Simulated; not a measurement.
# Sm3H2: one candidate of a structure search, part 3 of 3

Aim: relax a trial structure of Sm3H2 and see where it ends.

DFT PBE, scalar-relativistic, plane waves, PAW; 4f electrons in the core of a trivalent norm-conserving potential.

## Step 4: Relaxation on the finer mesh

The end of the coarse run is made exact in the group found at a tolerance of 0.06 Å and reduced to its primitive cell.

input.yaml

```yaml
crystal:
  lattice:
    - [5.3949946911, 0.0, 0.0]
    - [-2.6974973455, 4.6722024558, 0.0]
    - [0.0, 0.0, 4.3094417469]
  atoms:
    - { symbol: Sm, position: [0.6666666667, 0.3333333333, 0.444981501] }
    - { symbol: Sm, position: [0.3333333333, 0.6666666667, 0.555018499] }
    - { symbol: Sm, position: [0.0, 0.0, 0.0] }
    - { symbol: H, position: [0.6666666667, 0.3333333333, 0.9414740173] }
    - { symbol: H, position: [0.3333333333, 0.6666666667, 0.0585259827] }
basis:
  ecutwfc: 690
kpoints:
  mp_grid: { grid: [12, 12, 10] }
hamiltonian:
  xc: pbe
  pseudopotentials:
    kind: paw
    paw: { Sm: "pseudopotentials/pbe/nc/lanthanide_3plus/Sm.nc.paw" }
scf:
  occupations: { method: gaussian, width: 0.1 }
output:
  forces: true
  stress: true
  eigenvalues: true
relax:
  adjacent_minimum: "off"
  f_tol: 0.01
  max_steps: 80
  cell: { stress_tol: 0.05 }
```

Started as:

```console
$ dft run input.yaml --threads 1 --pin off --max-ram 2560MiB --backend cpu --events-out ev --progress --plain --runs-dir out
```

Log:

```text
Warning: RAYON_NUM_THREADS=1 ignored (pool sized by the plan → 1); use --threads N
Sm: read from a norm-conserving record beside PAW files; such a site has no one-centre terms, and under a hybrid no exact exchange with its core (scaled_semilocal), whatever hamiltonian.pseudopotentials.frozen_core_exchange says
Engine: dft, aarch64-unknown-linux-gnu
Pseudopotentials: kind: paw
Pseudopotential: Sm, nc, valence charge 11, recommended cutoff 680.284656 eV (normal), <dir>
Pseudopotential: H, paw, valence charge 1, recommended cutoff 420 eV (normal), H.paw
Functional definition: PBE
  parameter kappa = 0.804
  parameter beta = 0.06672455060314922
  exchange = pbe_x(kappa = kappa, mu = beta*pi^2/3)
  correlation = pbe_c(beta = beta)
Crystal: 5 atoms, lattice volume = 108.626 Å³
Basis set: ecut = 690 eV, 4453 PW (Γ), exchange–correlation on 96×96×80 points (8 copies of the dense FFT grid, shifted against one another)
Bands: 23, of which v1, the nominal top of the filled ones, is band 18 counted from 1 (17 counted from 0)
Symmetry: 12 space group operations
Space group: P-3m1 (ITA 164), of the structure as read, at distance tolerance 4.8e-5 Å
k-points: 162 of 1440
Non-local potential: Sm, projectors of the file, l = 0: 2, l = 1: 2, l = 2: 2, l = 3: 1
Non-local potential: H, projectors of the file, l = 0: 2, l = 1: 1
PAW form: soft (Blöchl's): semilocal exchange-correlation on the pseudo side does not see the compensation charge
PAW one-centre angular grid: H, 110 points (default); XC on 64 Gauss nodes
Initial density: superposition of atomic densities (chi_scale 0.1, normalization cell, long waves kept (reshape's long-wave potential 0.01 eV rms))
Initial wavefunctions: pseudopotential atomic-orbital guess
Functional: x = pbe(κ = 0.804, μ = 0.2195149727645171), c = pbe(β = 0.06672455060314922)
SCF iter   1: F=—  HF=-3302.439956 eV  |F-HF|=—  |Δ(HF+E_count)|=         —  Δρ=3.80e-2  dr2=2.47e0  ethr=3.10e-3  ⟨swp⟩=6.6  Hψ=16803  notcnv=0
preconditioner: auto → Kerker (q_TF=auto, 2.259 Å⁻¹)  [metal: Δε(μ)=0.004 eV  Ē_g=3.641 eV  σ=0.100 eV  W_gap=0.03  n_scr=20 (ndim 8)  ℏωp=11.8 eV  f_vac=0.000  D(μ)=6.00/eV (n_scr^D=58)]
SCF iter   2: F=—  HF=-3301.910841 eV  |F-HF|=—  |Δ(HF+E_count)|=   5.29e-1  Δρ=2.00e-2  dr2=7.68e-1  ethr=3.10e-3  ⟨swp⟩=2.8  Hψ=7369  notcnv=0  defer=43
SCF iter   3: F=—  HF=-3301.705644 eV  |F-HF|=—  |Δ(HF+E_count)|=   2.05e-1  Δρ=4.46e-3  dr2=3.09e-2  ethr=2.19e-3  ⟨swp⟩=3.1  Hψ=6516  notcnv=0  defer=64
SCF iter   4: F=—  HF=-3301.708348 eV  |F-HF|=—  |Δ(HF+E_count)|=   2.70e-3  Δρ=1.88e-3  dr2=7.03e-3  ethr=8.82e-5  ⟨swp⟩=2.2  Hψ=7685  notcnv=0  defer=56
SCF iter   5: F=—  HF=-3301.706763 eV  |F-HF|=—  |Δ(HF+E_count)|=   1.58e-3  Δρ=4.97e-4  dr2=3.32e-4  ethr=2.01e-5  ⟨swp⟩=2.0  Hψ=5300  notcnv=0  defer=56
SCF iter   6: F=—  HF=-3301.706712 eV  |F-HF|=—  |Δ(HF+E_count)|=   5.12e-5  Δρ=1.16e-4  dr2=2.29e-5  ethr=9.49e-7  ⟨swp⟩=2.1  Hψ=6524  notcnv=0  defer=56
SCF iter   7: F=—  HF=-3301.706710 eV  |F-HF|=—  |Δ(HF+E_count)|=   1.82e-6  Δρ=2.58e-5  dr2=1.40e-6  ethr=6.53e-8  ⟨swp⟩=2.1  Hψ=6117  notcnv=0  defer=56
SCF iter   8: F=-3301.706710 eV  HF=-3301.706710 eV  |F-HF|=2.41e-8  |Δ(HF+E_count)|=   3.62e-8  Δρ=5.93e-6  dr2=5.04e-8  ethr=2.86e-10  ⟨swp⟩=9.3  Hψ=24890  notcnv=0
SCF 1 converged in 8 iterations: F = -3301.706710 eV  dr2 = 5.04e-8
relax step   1: F+E_penalty+E_count = -3301.70671027 eV  Δ(F+E_penalty+E_count) = +0.000e0 eV  max|allowed force component| = 7.373e-2 eV/Å  Δτ_max = 0.0000 Å  P = +0.131 GPa  Ω = 108.626 Å³  (8 SCF iters, dr2 threshold 1.00e-7 eV, accepted)
Crystal: 5 atoms, lattice volume = 109.264 Å³
Basis set: ecut = 690 eV, 4489 PW (Γ), exchange–correlation on 96×96×80 points (8 copies of the dense FFT grid, shifted against one another)
Initial density: handed on by an earlier stage of this run
Initial wavefunctions: those handed on with the density
iter 1 solved again at ethr=2.97e-5 eV; its pass at ethr=3.10e-3 eV (dr2=1.04e-2 eV) is discarded
SCF iter   1: F=—  HF=-3301.710901 eV  |F-HF|=—  |Δ(HF+E_count)|=         —  Δρ=3.14e-3  dr2=1.05e-2  ethr=2.97e-5  ⟨swp⟩=2.2  Hψ=26087  notcnv=0
preconditioner: auto → Kerker (q_TF=auto, 2.257 Å⁻¹)  [metal: Δε(μ)=0.004 eV  Ē_g=3.310 eV  σ=0.100 eV  W_gap=0.02  n_scr=20 (ndim 8)  ℏωp=11.8 eV  f_vac=0.000  D(μ)=5.67/eV (n_scr^D=58)]
SCF iter   2: F=—  HF=-3301.709258 eV  |F-HF|=—  |Δ(HF+E_count)|=   1.64e-3  Δρ=1.73e-3  dr2=3.17e-3  ethr=2.97e-5  ⟨swp⟩=1.4  Hψ=4007  notcnv=0
SCF iter   3: F=—  HF=-3301.708725 eV  |F-HF|=—  |Δ(HF+E_count)|=   5.33e-4  Δρ=2.83e-4  dr2=9.73e-5  ethr=9.07e-6  ⟨swp⟩=2.1  Hψ=5745  notcnv=0
SCF iter   4: F=—  HF=-3301.708727 eV  |F-HF|=—  |Δ(HF+E_count)|=   1.47e-6  Δρ=6.57e-5  dr2=6.17e-6  ethr=2.78e-7  ⟨swp⟩=3.2  Hψ=7077  notcnv=0
SCF iter   5: F=—  HF=-3301.708725 eV  |F-HF|=—  |Δ(HF+E_count)|=   1.18e-6  Δρ=1.96e-5  dr2=5.03e-7  ethr=1.76e-8  ⟨swp⟩=2.7  Hψ=6719  notcnv=0
SCF iter   6: F=-3301.708725 eV  HF=-3301.708725 eV  |F-HF|=6.66e-9  |Δ(HF+E_count)|=   4.10e-8  Δρ=3.82e-6  dr2=1.98e-8  ethr=1.43e-9  ⟨swp⟩=7.8  Hψ=20056  notcnv=0
SCF 2 converged in 6 iterations: F = -3301.708725 eV  dr2 = 1.98e-8
relax step   2: F+E_penalty+E_count = -3301.70872536 eV  Δ(F+E_penalty+E_count) = -2.015e-3 eV  max|allowed force component| = 9.187e-2 eV/Å  Δτ_max = 0.0601 Å  P = -0.319 GPa  Ω = 109.264 Å³  energy of the carried Pulay correction = -1.163e-5 eV  (6 SCF iters, dr2 threshold 5.00e-7 eV, accepted)
Crystal: 5 atoms, lattice volume = 108.616 Å³
Basis set: ecut = 690 eV, 4459 PW (Γ), exchange–correlation on 96×96×80 points (8 copies of the dense FFT grid, shifted against one another)
iter 1 solved again at ethr=1.27e-6 eV; its pass at ethr=3.10e-3 eV (dr2=4.43e-4 eV) is discarded
SCF iter   1: F=—  HF=-3301.710664 eV  |F-HF|=—  |Δ(HF+E_count)|=         —  Δρ=6.16e-4  dr2=4.46e-4  ethr=1.27e-6  ⟨swp⟩=3.0  Hψ=25242  notcnv=0
preconditioner: auto → Kerker (q_TF=auto, 2.259 Å⁻¹)  [metal: Δε(μ)=0.003 eV  Ē_g=3.338 eV  σ=0.100 eV  W_gap=0.02  n_scr=20 (ndim 8)  ℏωp=11.8 eV  f_vac=0.000  D(μ)=5.69/eV (n_scr^D=58)]
SCF iter   2: F=—  HF=-3301.710592 eV  |F-HF|=—  |Δ(HF+E_count)|=   7.14e-5  Δρ=3.55e-4  dr2=1.52e-4  ethr=1.27e-6  ⟨swp⟩=1.1  Hψ=3771  notcnv=0
SCF iter   3: F=—  HF=-3301.710559 eV  |F-HF|=—  |Δ(HF+E_count)|=   3.35e-5  Δρ=4.97e-5  dr2=3.95e-6  ethr=4.34e-7  ⟨swp⟩=2.0  Hψ=4910  notcnv=0
SCF iter   4: F=-3301.710558 eV  HF=-3301.710559 eV  |F-HF|=2.27e-7  |Δ(HF+E_count)|=   2.55e-8  Δρ=1.57e-5  dr2=4.27e-7  ethr=1.43e-9  ⟨swp⟩=8.8  Hψ=22197  notcnv=0
SCF 3 converged in 4 iterations: F = -3301.710558 eV  dr2 = 4.27e-7
relax step   3: F+E_penalty+E_count = -3301.71055848 eV  Δ(F+E_penalty+E_count) = -1.833e-3 eV  max|allowed force component| = 1.694e-2 eV/Å  Δτ_max = 0.0088 Å  P = -0.060 GPa  Ω = 108.616 Å³  energy of the carried Pulay correction = +1.844e-7 eV  (4 SCF iters, dr2 threshold 5.00e-7 eV, accepted)
Crystal: 5 atoms, lattice volume = 108.401 Å³
Basis set: ecut = 690 eV, 4447 PW (Γ), exchange–correlation on 96×96×80 points (8 copies of the dense FFT grid, shifted against one another)
iter 1 solved again at ethr=2.13e-7 eV; its pass at ethr=3.10e-3 eV (dr2=7.46e-5 eV) is discarded
SCF iter   1: F=—  HF=-3301.710688 eV  |F-HF|=—  |Δ(HF+E_count)|=         —  Δρ=2.83e-4  dr2=7.75e-5  ethr=2.13e-7  ⟨swp⟩=3.2  Hψ=26610  notcnv=0
preconditioner: auto → Kerker (q_TF=auto, 2.260 Å⁻¹)  [metal: Δε(μ)=0.002 eV  Ē_g=3.341 eV  σ=0.100 eV  W_gap=0.01  n_scr=20 (ndim 8)  ℏωp=11.8 eV  f_vac=0.000  D(μ)=5.69/eV (n_scr^D=58)]
SCF iter   2: F=—  HF=-3301.710679 eV  |F-HF|=—  |Δ(HF+E_count)|=   8.79e-6  Δρ=1.69e-4  dr2=3.05e-5  ethr=2.13e-7  ⟨swp⟩=1.0  Hψ=3730  notcnv=0
SCF iter   3: F=—  HF=-3301.710673 eV  |F-HF|=—  |Δ(HF+E_count)|=   5.58e-6  Δρ=2.08e-5  dr2=3.29e-7  ethr=8.73e-8  ⟨swp⟩=2.4  Hψ=5728  notcnv=0
SCF iter   4: F=—  HF=-3301.710674 eV  |F-HF|=—  |Δ(HF+E_count)|=   1.16e-6  Δρ=4.43e-6  dr2=2.96e-8  ethr=9.40e-10  ⟨swp⟩=3.1  Hψ=7112  notcnv=0
SCF iter   5: F=-3301.710674 eV  HF=-3301.710674 eV  |F-HF|=3.88e-10  |Δ(HF+E_count)|=   2.55e-9  Δρ=1.23e-6  dr2=1.43e-9  ethr=5.12e-11  ⟨swp⟩=6.3  Hψ=17009  notcnv=0
SCF 4 converged in 5 iterations: F = -3301.710674 eV  dr2 = 1.43e-9
relax step   4: F+E_penalty+E_count = -3301.71067437 eV  Δ(F+E_penalty+E_count) = -1.159e-4 eV  max|allowed force component| = 3.654e-4 eV/Å  Δτ_max = 0.0050 Å  P = -0.007 GPa  Ω = 108.401 Å³  energy of the carried Pulay correction = +4.112e-6 eV  (5 SCF iters, dr2 threshold 1.79e-8 eV, accepted)
Initial wavefunctions: pseudopotential atomic-orbital guess (no wavefunctions were taken with the density)
iter 1 solved again at ethr=6.20e-8 eV; its pass at ethr=3.10e-3 eV (dr2=2.17e-5 eV) is discarded
SCF iter   1: F=—  HF=-3301.710750 eV  |F-HF|=—  |Δ(HF+E_count)|=         —  Δρ=3.69e-6  dr2=1.83e-9  ethr=6.20e-8  ⟨swp⟩=5.2  Hψ=32271  notcnv=0
eigensolver tolerance schedule: the retry pair's looser diagonalisation over-reported the residual by 11865.47 of it (diagonalisation noise at 0.31 of the residual, at the tolerance the schedule requests for it); recorded, not acted on — ethr = c·dr2/N_el stays at c = 1.0e-1
preconditioner: auto → Kerker (q_TF=auto, 2.260 Å⁻¹)  [metal: Δε(μ)=0.003 eV  Ē_g=3.342 eV  σ=0.100 eV  W_gap=0.02  n_scr=20 (ndim 8)  ℏωp=11.8 eV  f_vac=0.000  D(μ)=5.69/eV (n_scr^D=58)]
SCF iter   2: F=—  HF=-3301.710674 eV  |F-HF|=—  |Δ(HF+E_count)|=   7.68e-5  Δρ=1.98e-6  dr2=8.61e-10  ethr=5.22e-12  ⟨swp⟩=4.3  Hψ=11513  notcnv=0
SCF iter   3: F=—  HF=-3301.710674 eV  |F-HF|=—  |Δ(HF+E_count)|=   1.78e-8  Δρ=3.11e-7  dr2=6.71e-11  ethr=2.46e-12  ⟨swp⟩=2.4  Hψ=6202  notcnv=0
SCF iter   4: F=-3301.710674 eV  HF=-3301.710674 eV  |F-HF|=1.42e-10  |Δ(HF+E_count)|=  2.73e-12  Δρ=2.12e-7  dr2=1.56e-11  ethr=1.00e-12  ⟨swp⟩=7.3  Hψ=16152  notcnv=0
SCF 5 converged in 4 iterations: F = -3301.710674 eV  dr2 = 1.56e-11
relax step   5: F+E_penalty+E_count = -3301.71067356 eV  Δ(F+E_penalty+E_count) = +8.101e-7 eV  max|allowed force component| = 3.688e-4 eV/Å  Δτ_max = 0.0000 Å  P = -0.007 GPa  Ω = 108.401 Å³  stress off target by 4.21e-2 GPa  SCF on the basis re-selected at this cell (its energy is not comparable with the rows above)  (4 SCF iters)
basis re-selected at this cell: Δ(F+E_penalty+E_count) = +8.101e-7 eV, ΔP = -0.000 GPa vs the last step (what re-selecting the basis moved, of the pressure what is left beyond the Pulay correction that the steps carried, after the strain that the cell walked since its last selection, with what the two solves' SCF thresholds leave and, on support functions, any second-order correction that the steps lacked; it is no measure of the basis error at this ecutwfc). This SCF's stress stands 4.21e-2 GPa from its target on what of the cell is left free (relax.cell.stress_tol is 5.00e-2 GPa) and its largest allowed force component is 3.69e-4 eV/Å (relax.f_tol is 1.00e-2 eV/Å): within both
SCF converged after 4 iterations
Free energy (F): -3301.710674 eV
Harris-Foulkes:  -3301.710674 eV  (|F-HF|=1.42e-10)
Internal energy: -3301.682225 eV  (E = F + TS)
E sigma→0 (E₀):  -3301.696449 eV
Entropy (-TS):   -0.028449 eV (-5.690 meV/atom)
Fermi energy:    9.962402 eV
--- Per-component energies (eV) ---
  E_band       = -292.254202
  E_kinetic    = 807.640605
  E_local      = -1472.580997  (includes V_loc(G=0)·N_el)
  E_nonlocal   = 101.416392
  E_hartree    = 428.191389
  E_xc         = -832.936020
  E_vxc        = -583.918096  (∫ρ·V_xc dr)
  E_paw        = -0.964620  (= ΣΔE_a)
  E_vpaw       = -1.194925  (= ΣTr[D̂ρ^β])
  E_aug_tail   = 0.000011  (compensation charges beyond the density's cutoff)
  E_ewald      = -2332.448984
  E_smearing   = -0.028449  (= −TS)
  E_closure    = -0.000000  (closes the sum)
  Σ components = -3301.710674   (vs F -3301.710674, Δ=0.00e0)
--- Forces (eV/Å), atoms counted from 1 ---
  atom   1  Sm     0.00000000     0.00000000     0.00028440
  atom   2  Sm    -0.00000000    -0.00000000    -0.00028440
  atom   3  Sm    -0.00000000     0.00000000     0.00000000
  atom   4  H     -0.00000000    -0.00000000     0.00036884
  atom   5  H      0.00000000     0.00000000    -0.00036884
  max |Σ_I F_I| component: 1.84e-17 eV/Å
--- Stress (GPa, compression-positive) ---
       -0.031693      -0.000000      -0.000000
       -0.000000      -0.031693      -0.000000
       -0.000000      -0.000000       0.042070
  P = ⅓ Tr σ = -0.0071 GPa (-0.071 kbar)
--- Band table (eV; the first three rows and the last of 162) ---
  k-point 0: bands = ["-31.7295", "-31.0024", "-30.7782", "-11.1734", "-11.1734", "-10.9661", "-10.8946", "-10.8946", "-10.3205", "-10.1899", "-9.9367", "-9.9367", "3.7224", "5.8156", "7.4048", "10.2378", "10.2378", "10.2530", "10.2530", "10.6670", "10.6670", "12.0963", "12.0963"]
  k-point 1: bands = ["-31.7291", "-31.0021", "-30.7777", "-11.1722", "-11.1722", "-10.9707", "-10.8906", "-10.8906", "-10.3450", "-10.2037", "-9.9401", "-9.9401", "3.8734", "5.9733", "7.5009", "9.7344", "9.7344", "10.3491", "10.3491", "10.7863", "10.7863", "12.3111", "12.3677"]
  k-point 2: bands = ["-31.7279", "-31.0014", "-30.7766", "-11.1691", "-11.1691", "-10.9819", "-10.8798", "-10.8798", "-10.4083", "-10.2405", "-9.9493", "-9.9493", "4.3006", "6.4147", "7.7646", "9.2123", "9.2123", "10.0619", "10.0619", "10.9696", "10.9696", "12.5751", "12.9501"]
  k-point 161: bands = ["-31.7243", "-30.8881", "-30.8881", "-11.2448", "-11.2073", "-11.2073", "-10.7605", "-10.5481", "-10.5481", "-10.2647", "-10.2647", "-9.8214", "6.8962", "6.8962", "8.2062", "9.1792", "9.2674", "9.2674", "10.7041", "10.7041", "11.5353", "11.5353", "12.2599"]
--- Relaxed structure (4 steps of the walk, 4 accepted, 1 SCFs on fresh bases) ---
  F+E_penalty+E_count = -3301.71067356 eV   max|allowed force component| = 3.688e-4 eV/Å   (the final SCF, on the basis selected at the relaxed cell)
  cell:  # Å, volume = 108.4014 Å³
    - [5.3773593088748495, -2.87732261983359e-11, 4.218994737455724e-19]
    - [-2.6886796544125064, 4.656929766776738, 1.309993474047893e-30]
    - [3.3700704250078103e-19, 1.9457110670542727e-19, 4.32878625086729]
  atoms:
    - { symbol: Sm, position: [0.6666666666666667, 0.3333333333333333, 0.4304173696212023] }
    - { symbol: Sm, position: [0.33333333333333337, 0.6666666666666666, 0.5695826303787977] }
    - { symbol: Sm, position: [1.0766999535713112e-34, 9.96174875338989e-35, -4.0254018452034573e-19] }
    - { symbol: H, position: [0.6666666666666667, 0.3333333333333333, 0.9271678419039192] }
    - { symbol: H, position: [0.33333333333333337, 0.6666666666666666, 0.07283215809608079] }
```

Run time: 4 min. Hardware: 1 thread of Arm Neoverse V1, shared host; peak memory 0.85 GiB.

Step by step:

| step | energy from step 1 (eV/cell) | largest force component (eV/Å) | pressure (GPa) | volume (Å³) |
| --- | --- | --- | --- | --- |
| 1 | 0.0000 | 0.0737 | 0.13 | 108.63 |
| 2 | -0.0020 | 0.0919 | -0.32 | 109.26 |
| 3 | -0.0038 | 0.0169 | -0.06 | 108.62 |
| 4 | -0.0040 | 0.0004 | -0.01 | 108.40 |
| 5 | -0.0040 | 0.0004 | -0.01 | 108.40 |

Step 1 is the start. Step 5 repeats the geometry before it on a plane-wave basis chosen anew for that cell, so its energy need not be comparable with the rows above.

|  | before | after | change |
| --- | --- | --- | --- |
| a (Å) | 5.395 | 5.377 | -0.3 % |
| b (Å) | 5.395 | 5.377 | -0.3 % |
| c (Å) | 4.309 | 4.329 | +0.4 % |
| volume (Å³/atom) | 21.73 | 21.68 | -0.2 % |
| shortest distance (Å) | 2.140 | 2.150 | +0.5 % |
| space group (0.01 Å) | P-3m1 | P-3m1 | same |

Forces and stress were held to the start's 12 operations: a distortion of lower symmetry was not tested.

## Step 5: Variant: xc_grid 3, dr2_threshold 1.0e-05, scf.algorithm direct_min

input.yaml

```yaml
crystal:
  lattice:
    - [5.3773593089, 0.0, 0.0]
    - [-2.6886796544, 4.6569297668, 0.0]
    - [0.0, 0.0, 4.3287862509]
  atoms:
    - { symbol: Sm, position: [0.6666666667, 0.3333333333, 0.4304173696] }
    - { symbol: Sm, position: [0.3333333333, 0.6666666667, 0.5695826304] }
    - { symbol: Sm, position: [0.0, 0.0, 0.0] }
    - { symbol: H, position: [0.6666666667, 0.3333333333, 0.9271678419] }
    - { symbol: H, position: [0.3333333333, 0.6666666667, 0.0728321581] }
basis:
  ecutwfc: 690
  xc_grid: 3
kpoints:
  mp_grid: { grid: [12, 12, 10] }
hamiltonian:
  xc: pbe
  pseudopotentials:
    kind: paw
    paw: { Sm: "pseudopotentials/pbe/nc/lanthanide_3plus/Sm.nc.paw" }
scf:
  occupations: { method: gaussian, width: 0.1 }
  convergence: { dr2_threshold: 1.0e-05 }
  algorithm: direct_min
output:
  forces: true
  eigenvalues: true
  stress: true
```

Started as:

```console
$ dft run input.yaml --threads 1 --pin off --max-ram 2560MiB --backend cpu --events-out ev --progress --plain --runs-dir out
```

Log, cut to the lines that bear on the results:

```text
Warning: scf.convergence.dr2_threshold = 1e-5 eV is looser than this run's default, which is 1e-7 eV or tighter. The error in the forces grows as the threshold's square root, so leave the key out unless less accurate forces are enough
Warning: output.stress: scf.convergence.dr2_threshold = 1e-5 eV is looser than the 5e-10 eV advised for a printed stress (1e-10 eV for each atom of the cell: 5). What an SCF threshold leaves in a stress goes as its square root, and in the free energy as the threshold itself, and one [...]
Warning: RAYON_NUM_THREADS=1 ignored (pool sized by the plan → 1); use --threads N
[...]
Free energy (F): -3301.710673 eV
[...]
E sigma→0 (E₀):  -3301.696447 eV
Entropy (-TS):   -0.028452 eV (-5.690 meV/atom)
Fermi energy:    9.962323 eV
[...]
--- Forces (eV/Å), atoms counted from 1 ---
  atom   1  Sm    -0.00000000    -0.00000000     0.00008332
  atom   2  Sm     0.00000000     0.00000000    -0.00008332
  atom   3  Sm    -0.00000000    -0.00000000    -0.00000000
  atom   4  H      0.00000000    -0.00000000     0.00051098
  atom   5  H     -0.00000000     0.00000000    -0.00051098
[...]
--- Stress (GPa, compression-positive) ---
       -0.031705       0.000000       0.000000
        0.000000      -0.031705      -0.000000
        0.000000      -0.000000       0.043211
  P = ⅓ Tr σ = -0.0067 GPa (-0.067 kbar)
--- Band table (eV; the first three rows and the last of 162) ---
[... band rows left out ...]
[...]
```

Wall time 2.4 min (1 thread of Arm Neoverse V1, shared host); peak memory 1.6 GiB.

```
    run     ending  energy change  pressure (GPa)  gap (eV)  force (eV/Å)  cycles     time
 step 4  converged              0             0.0      0.00          0.00       -    4 min
variant  converged   0.0 meV/atom             0.0      0.00          0.00       5  2.4 min
```

Changing the numerical grids, convergence setting and solver leaves the energy as it was (0.0 meV/atom).

## Step 6: Summary of results

The summary covers parts 1 to 3. Changes of volume or cell count from the first structure of part 1.

```
                                                              quantity                                                                       value
                                symmetry at the end (tolerance 0.05 Å)                                                 space group P-3m1 (No. 164)
                                                     conventional cell  a = 5.377 Å, b = 5.377 Å, c = 4.329 Å, α = 90.00°, β = 90.00°, γ = 120.00°
                                                                volume                                                               21.68 Å³/atom
energy over the elements (uncorrected; H, N, O, F and Cl as molecules)                                                               +0.15 eV/atom
                                                       gap on the mesh                                                                none (metal)
```

What this shows: The space group P-3m1 (No. 164) is kept, and the volume per atom grows by 20.8 % from the first guess. The formation energy is positive, so the separate elements lie lower. No finished test with a distortion of lower symmetry is shown, so the end may be a saddle point. The runs treat Sm without spin-orbit coupling. The lanthanide's 4f electrons sit in the core of its potential, so it is trivalent by construction and shows no f bands or moments.

